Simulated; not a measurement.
# Cu3Sn: how settings move the results, part 2 of 4

Aim, for Cu3Sn: make a base run at the listed cell, then relax the cell with several choices of functional.

DFT PBE, scalar-relativistic, plane waves, PAW for the base; runs at other levels say so in their headings and inputs. The steps go on from the part before. Steps at another level of theory say so in their titles or inputs.

## (4) Relaxation, functional: LDA

File input.yaml:

```yaml
crystal:
  lattice:
    - [4.32, 0.0, 0.0]
    - [0.0, 5.49, 0.0]
    - [0.0, 0.0, 4.74]
  atoms:
    - { symbol: Cu, position: [0.5, 0.0, 0.333] }
    - { symbol: Cu, position: [0.0, 0.5, 0.667] }
    - { symbol: Cu, position: [0.0, 0.25, 0.167] }
    - { symbol: Cu, position: [0.0, 0.75, 0.167] }
    - { symbol: Cu, position: [0.5, 0.75, 0.833] }
    - { symbol: Cu, position: [0.5, 0.25, 0.833] }
    - { symbol: Sn, position: [0.0, 0.0, 0.667] }
    - { symbol: Sn, position: [0.5, 0.5, 0.333] }
basis:
  ecutwfc: 420
kpoints:
  mp_grid: { grid: [8, 8, 8] }
hamiltonian:
  xc: lda
scf:
  occupations: { method: gaussian, width: 0.1 }
output:
  forces: true
  stress: true
  eigenvalues: true
relax:
  adjacent_minimum: "off"
  f_tol: 0.01
  max_steps: 60
  cell: { stress_tol: 0.05 }
```

Command:

```bash
$ dft run input.yaml --threads 2 --pin off --max-ram 5120MiB --backend cpu --events-out ev --progress --plain --runs-dir out
```

What it wrote:

```text
Warning: RAYON_NUM_THREADS=2 ignored (pool sized by the plan → 2); use --threads N
Engine: dft, aarch64-unknown-linux-gnu
Pseudopotentials: kind: paw
Pseudopotential: Cu, paw, valence charge 19, recommended cutoff 420 eV (normal), Cu.paw
Pseudopotential: Sn, paw, valence charge 14, recommended cutoff 420 eV (normal), Sn.paw
Functional definition: SPW92
  exchange = slater_x
  correlation = pw_c
Crystal: 8 atoms, lattice volume = 112.418 Å³
Basis set: ecut = 420 eV, 2199 PW (Γ)
Bands: 86, of which v1, the nominal top of the filled ones, is band 71 counted from 1 (70 counted from 0)
Symmetry: 8 space group operations
Space group: Pmmn (ITA 59), of the structure as read, at distance tolerance 4.8e-5 Å
k-points: 125 of 512
Non-local potential: Cu, projectors of the file, l = 0: 3, l = 1: 2, l = 2: 3, l = 3: 1
Non-local potential: Sn, projectors of the file, l = 0: 2, l = 1: 2, l = 2: 2, l = 3: 2
PAW form: soft (Blöchl's): semilocal exchange-correlation on the pseudo side does not see the compensation charge
PAW frozen core: Cu, regenerated for the run's functional, and the local potential with it (the file was generated under x = pbe(κ = 0.804, μ = 0.2195149727645171), c = pbe(β = 0.06672455060314922))
PAW frozen core: Sn, regenerated for the run's functional, and the local potential with it (the file was generated under x = pbe(κ = 0.804, μ = 0.2195149727645171), c = pbe(β = 0.06672455060314922))
PAW one-centre angular grid: Cu, 590 points (default); XC on 64 Gauss nodes
PAW one-centre angular grid: Sn, 590 points (default); XC on 64 Gauss nodes
Initial density: superposition of atomic densities (neutral atoms: chi_scale 0, normalization atom), corrected by the library's trained network
Initial wavefunctions: pseudopotential atomic-orbital guess
Functional: x = slater, c = lda
SCF iter   1: F=—  HF=-51093.178224 eV  |F-HF|=—  |Δ(HF+E_count)|=         —  Δρ=1.85e-2  dr2=1.72e-1  ethr=1.77e-3  ⟨swp⟩=5.2  Hψ=38105  notcnv=0  defer=361
preconditioner: auto → Kerker (q_TF=auto, 2.837 Å⁻¹)  [metal: Δε(μ)=0.010 eV  Ē_g=13.071 eV  σ=0.100 eV  W_gap=0.06  n_scr=38 (ndim 8)  ℏωp=34.0 eV  f_vac=0.000  D(μ)=2.54/eV (n_scr^D=18)]
SCF iter   2: F=—  HF=-51093.137702 eV  |F-HF|=—  |Δ(HF+E_count)|=   4.05e-2  Δρ=3.65e-3  dr2=6.52e-3  ethr=1.21e-4  ⟨swp⟩=2.0  Hψ=17261  notcnv=0  defer=1027
SCF iter   3: F=—  HF=-51093.135214 eV  |F-HF|=—  |Δ(HF+E_count)|=   2.49e-3  Δρ=2.73e-3  dr2=3.76e-3  ethr=4.59e-6  ⟨swp⟩=2.0  Hψ=15485  notcnv=0  defer=1027
SCF iter   4: F=—  HF=-51093.134096 eV  |F-HF|=—  |Δ(HF+E_count)|=   1.12e-3  Δρ=3.31e-4  dr2=1.39e-4  ethr=2.65e-6  ⟨swp⟩=2.4  Hψ=14024  notcnv=0  defer=1027
SCF iter   5: F=—  HF=-51093.134117 eV  |F-HF|=—  |Δ(HF+E_count)|=   2.05e-5  Δρ=1.76e-4  dr2=3.90e-5  ethr=9.76e-8  ⟨swp⟩=2.0  Hψ=13923  notcnv=0  defer=1027
SCF iter   6: F=—  HF=-51093.134103 eV  |F-HF|=—  |Δ(HF+E_count)|=   1.36e-5  Δρ=1.33e-4  dr2=1.26e-5  ethr=2.74e-8  ⟨swp⟩=2.1  Hψ=14901  notcnv=0  defer=1027
SCF iter   7: F=—  HF=-51093.134101 eV  |F-HF|=—  |Δ(HF+E_count)|=   2.51e-6  Δρ=3.25e-5  dr2=8.87e-7  ethr=8.88e-9  ⟨swp⟩=2.4  Hψ=17122  notcnv=0  defer=1027
SCF iter   8: F=—  HF=-51093.134101 eV  |F-HF|=—  |Δ(HF+E_count)|=   4.83e-7  Δρ=1.36e-5  dr2=2.50e-7  ethr=6.24e-10  ⟨swp⟩=2.0  Hψ=18568  notcnv=0  defer=1027
SCF iter   9: F=-51093.134101 eV  HF=-51093.134101 eV  |F-HF|=1.28e-8  |Δ(HF+E_count)|=   7.23e-8  Δρ=2.52e-6  dr2=1.26e-8  ethr=7.04e-11  ⟨swp⟩=9.3  Hψ=48536  notcnv=0
SCF 1 converged in 9 iterations: F = -51093.134101 eV  dr2 = 1.26e-8
relax step   1: F+E_penalty+E_count = -51093.13410110 eV  Δ(F+E_penalty+E_count) = +0.000e0 eV  max|allowed force component| = 4.898e-1 eV/Å  Δτ_max = 0.0000 Å  P = -6.868 GPa  Ω = 112.418 Å³  (9 SCF iters, dr2 threshold 1.00e-7 eV, accepted)
Crystal: 8 atoms, lattice volume = 106.426 Å³
Basis set: ecut = 420 eV, 2071 PW (Γ)
Initial density: handed on by an earlier stage of this run
Initial wavefunctions: those handed on with the density
iter 1 solved again at ethr=1.78e-4 eV; its pass at ethr=3.10e-3 eV (dr2=2.53e-1 eV) is discarded
SCF iter   1: F=—  HF=-51093.388094 eV  |F-HF|=—  |Δ(HF+E_count)|=         —  Δρ=1.92e-2  dr2=2.53e-1  ethr=1.78e-4  ⟨swp⟩=2.0  Hψ=44662  notcnv=0
preconditioner: auto → Kerker (q_TF=auto, 2.863 Å⁻¹)  [metal: Δε(μ)=0.010 eV  Ē_g=13.470 eV  σ=0.100 eV  W_gap=0.05  n_scr=38 (ndim 8)  ℏωp=34.9 eV  f_vac=0.000  D(μ)=2.27/eV (n_scr^D=14)]
SCF iter   2: F=—  HF=-51093.341862 eV  |F-HF|=—  |Δ(HF+E_count)|=   4.62e-2  Δρ=4.55e-3  dr2=1.74e-2  ethr=1.78e-4  ⟨swp⟩=2.0  Hψ=16243  notcnv=0
SCF iter   3: F=—  HF=-51093.333394 eV  |F-HF|=—  |Δ(HF+E_count)|=   8.47e-3  Δρ=3.15e-3  dr2=9.39e-3  ethr=1.23e-5  ⟨swp⟩=2.0  Hψ=14694  notcnv=0
SCF iter   4: F=—  HF=-51093.331635 eV  |F-HF|=—  |Δ(HF+E_count)|=   1.76e-3  Δρ=7.71e-4  dr2=4.15e-4  ethr=6.62e-6  ⟨swp⟩=2.0  Hψ=13976  notcnv=0
SCF iter   5: F=—  HF=-51093.331941 eV  |F-HF|=—  |Δ(HF+E_count)|=   3.06e-4  Δρ=1.52e-4  dr2=3.22e-5  ethr=2.93e-7  ⟨swp⟩=2.0  Hψ=15953  notcnv=0
SCF iter   6: F=—  HF=-51093.331942 eV  |F-HF|=—  |Δ(HF+E_count)|=   1.03e-6  Δρ=1.14e-4  dr2=1.44e-5  ethr=2.27e-8  ⟨swp⟩=2.0  Hψ=17002  notcnv=0
SCF iter   7: F=—  HF=-51093.331939 eV  |F-HF|=—  |Δ(HF+E_count)|=   2.88e-6  Δρ=4.58e-5  dr2=2.23e-6  ethr=1.01e-8  ⟨swp⟩=2.0  Hψ=14213  notcnv=0
SCF iter   8: F=-51093.331938 eV  HF=-51093.331938 eV  |F-HF|=1.35e-7  |Δ(HF+E_count)|=   6.86e-7  Δρ=9.08e-6  dr2=1.67e-7  ethr=5.63e-10  ⟨swp⟩=6.3  Hψ=45333  notcnv=0
SCF 2 converged in 8 iterations: F = -51093.331938 eV  dr2 = 1.67e-7
relax step   2: F+E_penalty+E_count = -51093.33193830 eV  Δ(F+E_penalty+E_count) = -1.978e-1 eV  max|allowed force component| = 3.567e-1 eV/Å  Δτ_max = 0.0420 Å  P = -0.031 GPa  Ω = 106.426 Å³  energy of the carried Pulay correction = +3.687e-3 eV  (8 SCF iters, dr2 threshold 8.00e-7 eV, accepted)
Crystal: 8 atoms, lattice volume = 105.895 Å³
Basis set: ecut = 420 eV, 2061 PW (Γ)
iter 1 solved again at ethr=1.38e-5 eV; its pass at ethr=3.10e-3 eV (dr2=1.96e-2 eV) is discarded
SCF iter   1: F=—  HF=-51093.380834 eV  |F-HF|=—  |Δ(HF+E_count)|=         —  Δρ=6.93e-3  dr2=2.07e-2  ethr=1.38e-5  ⟨swp⟩=2.0  Hψ=42312  notcnv=0
preconditioner: auto → Kerker (q_TF=auto, 2.865 Å⁻¹)  [metal: Δε(μ)=0.025 eV  Ē_g=13.579 eV  σ=0.100 eV  W_gap=0.14  n_scr=38 (ndim 8)  ℏωp=35.0 eV  f_vac=0.000  D(μ)=2.22/eV (n_scr^D=14)]
SCF iter   2: F=—  HF=-51093.373693 eV  |F-HF|=—  |Δ(HF+E_count)|=   7.14e-3  Δρ=3.74e-3  dr2=6.76e-3  ethr=1.38e-5  ⟨swp⟩=1.0  Hψ=10750  notcnv=0
SCF iter   3: F=—  HF=-51093.370806 eV  |F-HF|=—  |Δ(HF+E_count)|=   2.89e-3  Δρ=1.17e-3  dr2=1.03e-3  ethr=4.76e-6  ⟨swp⟩=2.0  Hψ=17592  notcnv=0
SCF iter   4: F=—  HF=-51093.370480 eV  |F-HF|=—  |Δ(HF+E_count)|=   3.26e-4  Δρ=3.85e-4  dr2=2.49e-4  ethr=7.26e-7  ⟨swp⟩=2.0  Hψ=17449  notcnv=0
SCF iter   5: F=—  HF=-51093.370433 eV  |F-HF|=—  |Δ(HF+E_count)|=   4.72e-5  Δρ=6.87e-5  dr2=1.36e-5  ethr=1.76e-7  ⟨swp⟩=2.1  Hψ=13966  notcnv=0
SCF iter   6: F=—  HF=-51093.370430 eV  |F-HF|=—  |Δ(HF+E_count)|=   2.72e-6  Δρ=3.11e-5  dr2=1.66e-6  ethr=9.61e-9  ⟨swp⟩=2.0  Hψ=14893  notcnv=0
SCF iter   7: F=—  HF=-51093.370430 eV  |F-HF|=—  |Δ(HF+E_count)|=   2.61e-7  Δρ=3.82e-5  dr2=8.71e-7  ethr=5.63e-10  ⟨swp⟩=5.8  Hψ=44477  notcnv=0
SCF iter   8: F=-51093.370430 eV  HF=-51093.370430 eV  |F-HF|=1.53e-8  |Δ(HF+E_count)|=   2.46e-7  Δρ=4.49e-6  dr2=2.37e-8  ethr=5.63e-10  ⟨swp⟩=5.0  Hψ=39735  notcnv=0
SCF 3 converged in 8 iterations: F = -51093.370430 eV  dr2 = 2.37e-8
relax step   3: F+E_penalty+E_count = -51093.37042961 eV  Δ(F+E_penalty+E_count) = -3.849e-2 eV  max|allowed force component| = 1.544e-1 eV/Å  Δτ_max = 0.0551 Å  P = +0.760 GPa  Ω = 105.895 Å³  energy of the carried Pulay correction = +4.024e-3 eV  (8 SCF iters, dr2 threshold 8.00e-7 eV, accepted)
[... 13 lines left out ...]
relax step   4: F+E_penalty+E_count = -51093.39738966 eV  Δ(F+E_penalty+E_count) = -2.696e-2 eV  max|allowed force component| = 7.683e-2 eV/Å  Δτ_max = 0.0634 Å  P = -0.194 GPa  Ω = 106.845 Å³  energy of the carried Pulay correction = +3.422e-3 eV  (8 SCF iters, dr2 threshold 8.00e-7 eV, accepted)
[... 11 lines left out ...]
relax step   5: F+E_penalty+E_count = -51093.40154960 eV  Δ(F+E_penalty+E_count) = -4.160e-3 eV  max|allowed force component| = 7.889e-3 eV/Å  Δτ_max = 0.0247 Å  P = +0.042 GPa  Ω = 106.847 Å³  energy of the carried Pulay correction = +3.422e-3 eV  (6 SCF iters, dr2 threshold 4.28e-7 eV, accepted)
[... 11 lines left out ...]
relax step   6: F+E_penalty+E_count = -51093.40170336 eV  Δ(F+E_penalty+E_count) = -1.538e-4 eV  max|allowed force component| = 2.506e-3 eV/Å  Δτ_max = 0.0052 Å  P = +0.003 GPa  Ω = 106.905 Å³  energy of the carried Pulay correction = +3.385e-3 eV  (6 SCF iters, dr2 threshold 9.63e-8 eV, accepted)
[... 11 lines left out ...]
relax step   7: F+E_penalty+E_count = -51093.40173282 eV  Δ(F+E_penalty+E_count) = -2.945e-5 eV  max|allowed force component| = 3.866e-4 eV/Å  Δτ_max = 0.0010 Å  P = -0.002 GPa  Ω = 106.906 Å³  energy of the carried Pulay correction = +3.384e-3 eV  (6 SCF iters, dr2 threshold 1.22e-8 eV, accepted)
Initial wavefunctions: pseudopotential atomic-orbital guess (no wavefunctions were taken with the density)
iter 1 solved again at ethr=1.91e-8 eV; its pass at ethr=3.10e-3 eV (dr2=2.71e-5 eV) is discarded
SCF iter   1: F=—  HF=-51093.398404 eV  |F-HF|=—  |Δ(HF+E_count)|=         —  Δρ=1.18e-4  dr2=1.84e-6  ethr=1.91e-8  ⟨swp⟩=4.0  Hψ=70316  notcnv=0
preconditioner: auto → Kerker (q_TF=auto, 2.860 Å⁻¹)  [metal: Δε(μ)=0.006 eV  Ē_g=13.507 eV  σ=0.100 eV  W_gap=0.03  n_scr=38 (ndim 8)  ℏωp=34.8 eV  f_vac=0.000  D(μ)=2.32/eV (n_scr^D=14)]
SCF iter   2: F=—  HF=-51093.398401 eV  |F-HF|=—  |Δ(HF+E_count)|=   3.63e-6  Δρ=5.84e-5  dr2=8.07e-7  ethr=1.30e-9  ⟨swp⟩=3.0  Hψ=20029  notcnv=0
SCF iter   3: F=—  HF=-51093.398401 eV  |F-HF|=—  |Δ(HF+E_count)|=   9.06e-8  Δρ=2.61e-5  dr2=1.39e-7  ethr=5.68e-10  ⟨swp⟩=1.0  Hψ=10750  notcnv=0
SCF iter   4: F=—  HF=-51093.398401 eV  |F-HF|=—  |Δ(HF+E_count)|=   5.49e-9  Δρ=1.79e-6  dr2=3.14e-9  ethr=9.82e-11  ⟨swp⟩=2.7  Hψ=18233  notcnv=0
SCF iter   5: F=—  HF=-51093.398401 eV  |F-HF|=—  |Δ(HF+E_count)|=   1.65e-9  Δρ=9.31e-7  dr2=3.73e-10  ethr=2.21e-12  ⟨swp⟩=2.0  Hψ=16634  notcnv=0
SCF iter   6: F=-51093.398401 eV  HF=-51093.398401 eV  |F-HF|=5.82e-11  |Δ(HF+E_count)|=  2.26e-10  Δρ=3.29e-7  dr2=4.33e-11  ethr=1.00e-12  ⟨swp⟩=5.2  Hψ=39455  notcnv=0
SCF 8 converged in 6 iterations: F = -51093.398401 eV  dr2 = 4.33e-11
relax step   8: F+E_penalty+E_count = -51093.39840077 eV  Δ(F+E_penalty+E_count) = +3.332e-3 eV  max|allowed force component| = 3.337e-4 eV/Å  Δτ_max = 0.0000 Å  P = +0.001 GPa  Ω = 106.906 Å³  stress off target by 1.49e-2 GPa  SCF on the basis re-selected at this cell (its energy is not comparable with the rows above)  (6 SCF iters)
basis re-selected at this cell: Δ(F+E_penalty+E_count) = +3.332e-3 eV, ΔP = +0.003 GPa vs the last step (what re-selecting the basis moved, of the pressure what is left beyond the Pulay correction that the steps carried, after the strain that the cell walked since its last selection, with what the two solves' SCF thresholds leave and, on support functions, any second-order correction that the steps lacked; it is no measure of the basis error at this ecutwfc). The dense FFT grid was sized anew with the basis: this SCF ran on 30×36×32 points, the steps before it on 30×40×32, so part of this shift can come from that change (see relax.cell in the input reference). This SCF's stress stands 1.49e-2 GPa from its target on what of the cell is left free (relax.cell.stress_tol is 5.00e-2 GPa) and its largest allowed force component is 3.34e-4 eV/Å (relax.f_tol is 1.00e-2 eV/Å): within both
SCF converged after 6 iterations
Free energy (F): -51093.398401 eV
Harris-Foulkes:  -51093.398401 eV  (|F-HF|=5.82e-11)
Internal energy: -51093.386823 eV  (E = F + TS)
E sigma→0 (E₀):  -51093.392612 eV
Entropy (-TS):   -0.011578 eV (-1.447 meV/atom)
Fermi energy:    17.064427 eV
--- Per-component energies (eV) ---
  E_band       = -2157.717581
  E_kinetic    = 2191.610140
  E_local      = -27025.413295  (includes V_loc(G=0)·N_el)
  E_nonlocal   = 2322.153353
  E_hartree    = 12350.593546
  E_xc         = -1296.418134
  E_vxc        = -896.126426  (∫ρ·V_xc dr)
  E_paw        = -17565.603746  (= ΣΔE_a)
  E_vpaw       = -3451.128651  (= ΣTr[D̂ρ^β])
  E_aug_tail   = 0.001255  (compensation charges beyond the density's cutoff)
  E_ewald      = -22073.857699
  E_core_change = 3.547757  (= ΣΔE_core)
  E_smearing   = -0.011578  (= −TS)
  E_closure    = -0.000000  (closes the sum)
  Σ components = -51093.398401   (vs F -51093.398401, Δ=0.00e0)
--- Forces (eV/Å), atoms counted from 1 ---
  atom   1  Cu     0.00000000     0.00000000    -0.00009694
  atom   2  Cu     0.00000000     0.00000000     0.00009694
  atom   3  Cu     0.00000000     0.00033371     0.00009764
  atom   4  Cu     0.00000000    -0.00033371     0.00009764
  atom   5  Cu    -0.00000000     0.00033371    -0.00009764
  atom   6  Cu     0.00000000    -0.00033371    -0.00009764
  atom   7  Sn     0.00000000     0.00000000    -0.00025596
  atom   8  Sn     0.00000000     0.00000000     0.00025596
  max |Σ_I F_I| component: 7.81e-18 eV/Å
--- Stress (GPa, compression-positive) ---
        0.007196       0.000000       0.000000
        0.000000      -0.014922       0.000000
        0.000000       0.000000       0.012023
  P = ⅓ Tr σ = 0.0014 GPa (0.014 kbar)
--- Band table (eV; the first three rows and the last of 125) ---
  k-point 0: bands = ["-95.1973", "-95.1941", "-95.1914", "-95.1891", "-95.1616", "-95.1609", "-53.0654", "-53.0523", "-53.0455", "-53.0378", "-53.0322", "-53.0300", "-53.0292", "-53.0132", "-53.0092", "-53.0084", "-53.0020", "-52.9934", "-52.9783", "-52.9750", "-52.9616", "-52.9573", "-52.9489", "-52.9428", "-4.4428", "-4.4386", "-4.4219", "-4.4202", "-4.4090", "-4.4079", "-4.4051", "-4.3962", "-4.3950", "-4.3697", "5.2110", "8.8397", "10.5667", "11.6184", "12.0194", "12.2895", "12.3750", "12.4529", "12.4611", "12.4660", "12.7945", "12.9760", "13.0588", "13.0659", "13.1492", "13.5250", "13.5271", "13.5291", "13.6516", "13.6662", "13.8865", "13.9761", "14.1002", "14.1066", "14.1480", "14.2163", "14.2411", "14.3991", "14.4296", "14.4482", "14.4686", "14.6682", "14.8330", "14.9917", "15.3200", "15.7692", "18.0760", "18.6158", "19.1883", "19.5768", "20.3402", "20.5372", "21.3859", "21.8434", "22.0246", "22.3998", "22.4349", "24.5737", "24.7026", "25.9672", "27.2478", "27.5528"]
  k-point 1: bands = ["-95.1973", "-95.1941", "-95.1914", "-95.1891", "-95.1616", "-95.1609", "-53.0653", "-53.0523", "-53.0453", "-53.0380", "-53.0321", "-53.0304", "-53.0293", "-53.0133", "-53.0090", "-53.0080", "-53.0020", "-52.9935", "-52.9783", "-52.9749", "-52.9616", "-52.9572", "-52.9490", "-52.9429", "-4.4422", "-4.4386", "-4.4219", "-4.4190", "-4.4086", "-4.4078", "-4.4052", "-4.3976", "-4.3953", "-4.3697", "5.3124", "8.7619", "10.6622", "11.1005", "12.1365", "12.2678", "12.3150", "12.4678", "12.5129", "12.5845", "12.8627", "12.9933", "13.0072", "13.0188", "13.1987", "13.4347", "13.5195", "13.5471", "13.6453", "13.6801", "13.7863", "13.9156", "13.9684", "14.0919", "14.0955", "14.2321", "14.3372", "14.4487", "14.4698", "14.4755", "14.6602", "14.6820", "14.7956", "14.8384", "15.3129", "16.6173", "17.6154", "17.9816", "18.6905", "20.2050", "20.5634", "21.2021", "21.3541", "21.8085", "21.9246", "22.2184", "22.2385", "25.4224", "25.4563", "26.1153", "26.7026", "26.7559"]
  k-point 2: bands = ["-95.1972", "-95.1941", "-95.1915", "-95.1891", "-95.1616", "-95.1609", "-53.0652", "-53.0522", "-53.0447", "-53.0385", "-53.0319", "-53.0314", "-53.0295", "-53.0133", "-53.0084", "-53.0072", "-53.0019", "-52.9937", "-52.9784", "-52.9748", "-52.9616", "-52.9572", "-52.9494", "-52.9432", "-4.4409", "-4.4386", "-4.4219", "-4.4159", "-4.4076", "-4.4076", "-4.4055", "-4.4013", "-4.3961", "-4.3697", "5.6087", "8.4267", "10.5505", "10.9386", "11.9688", "12.1580", "12.3646", "12.4962", "12.6415", "12.7136", "12.8293", "12.9432", "12.9585", "13.1019", "13.2228", "13.2633", "13.4971", "13.5095", "13.5969", "13.7142", "13.7215", "13.9486", "13.9788", "14.0578", "14.0930", "14.2138", "14.2449", "14.3384", "14.4913", "14.5171", "14.5958", "14.6386", "14.8514", "15.3063", "15.5510", "16.7276", "17.0938", "18.1137", "18.6685", "19.5717", "20.5227", "21.2692", "21.6918", "21.8352", "22.1528", "22.8981", "23.3401", "25.2841", "25.7923", "26.0123", "26.0742", "26.6798"]
  k-point 124: bands = ["-95.1931", "-95.1931", "-95.1926", "-95.1926", "-95.1616", "-95.1616", "-53.0580", "-53.0580", "-53.0500", "-53.0500", "-53.0214", "-53.0214", "-53.0192", "-53.0192", "-53.0072", "-53.0072", "-52.9973", "-52.9973", "-52.9823", "-52.9823", "-52.9620", "-52.9620", "-52.9442", "-52.9442", "-4.4258", "-4.4258", "-4.4179", "-4.4179", "-4.4059", "-4.4059", "-4.3945", "-4.3945", "-4.3901", "-4.3901", "8.4042", "8.4042", "10.6756", "10.6756", "11.0286", "11.0286", "11.6194", "11.6194", "12.7813", "12.7813", "12.9072", "12.9072", "13.0142", "13.0142", "13.2591", "13.2591", "13.2874", "13.2874", "13.6939", "13.6939", "13.6941", "13.6941", "13.9483", "13.9483", "13.9876", "13.9876", "14.4089", "14.4089", "14.5145", "14.5145", "14.5404", "14.5404", "14.6799", "14.6799", "14.7577", "14.7577", "15.0033", "15.0033", "22.4380", "22.4380", "22.8483", "22.8483", "23.6047", "23.6047", "24.3858", "24.3858", "25.4568", "25.4568", "25.6734", "25.6734", "26.1842", "26.1842"]
--- Relaxed structure (7 steps of the walk, 7 accepted, 1 SCFs on fresh bases) ---
  F+E_penalty+E_count = -51093.39840077 eV   max|allowed force component| = 3.337e-4 eV/Å   (the final SCF, on the basis selected at the relaxed cell)
  cell:  # Å, volume = 106.9064 Å³
    - [4.174869652165427, 0.0, 0.0]
    - [0.0, 5.383287568881575, 0.0]
    - [0.0, 0.0, 4.756779998101635]
  atoms:
    - { symbol: Cu, position: [0.5, -1.481150508859979e-20, 0.29303189672544006] }
    - { symbol: Cu, position: [0.0, 0.5, 0.7069681032745602] }
    - { symbol: Cu, position: [0.0, 0.2455760414118691, 0.15304016949623564] }
    - { symbol: Cu, position: [0.0, 0.7544239585881309, 0.15304016949623564] }
    - { symbol: Cu, position: [0.5, 0.7455760414118688, 0.8469598305037641] }
    - { symbol: Cu, position: [0.5, 0.25442395858813094, 0.8469598305037641] }
    - { symbol: Sn, position: [0.0, -1.481150508859979e-20, 0.653018561312706] }
    - { symbol: Sn, position: [0.5, 0.5, 0.3469814386872941] }
```

Run time: 11 min. Hardware: 2 threads of Arm Neoverse N1, shared host; peak memory 1.1 GiB.

Relaxation path:

```
step  energy from step 1 (eV/cell)  largest force component (eV/Å)  pressure (GPa)  volume (Å³)
   1                        0.0000                          0.4898           -6.87       112.42
   2                       -0.1978                          0.3567           -0.03       106.43
   3                       -0.2363                          0.1544            0.76       105.89
   4                       -0.2633                          0.0768           -0.19       106.85
   5                       -0.2674                          0.0079            0.04       106.85
   6                       -0.2676                          0.0025            0.00       106.90
   7                       -0.2676                          0.0004            0.00       106.91
   8                       -0.2643                          0.0003            0.00       106.91
```

Step 1 is the start. Step 8 repeats the geometry before it on a plane-wave basis chosen anew for that cell, so its energy need not be comparable with the rows above.

|  | before | after | change |
| --- | --- | --- | --- |
| a (Å) | 4.320 | 4.175 | -3.4 % |
| b (Å) | 5.490 | 5.383 | -1.9 % |
| c (Å) | 4.740 | 4.757 | +0.4 % |
| volume (Å³/atom) | 14.05 | 13.36 | -4.9 % |
| shortest distance (Å) | 2.677 | 2.526 | -5.7 % |
| space group (0.01 Å) | Pmmn | Pmmn | same |

Forces and stress were held to the start's 8 operations: a distortion of lower symmetry was not tested.

This run gives -6386.6741 eV/atom at zero smearing, volume 13.36 Å³/atom and no gap on the mesh.

(Continued in part 3 of 4.)
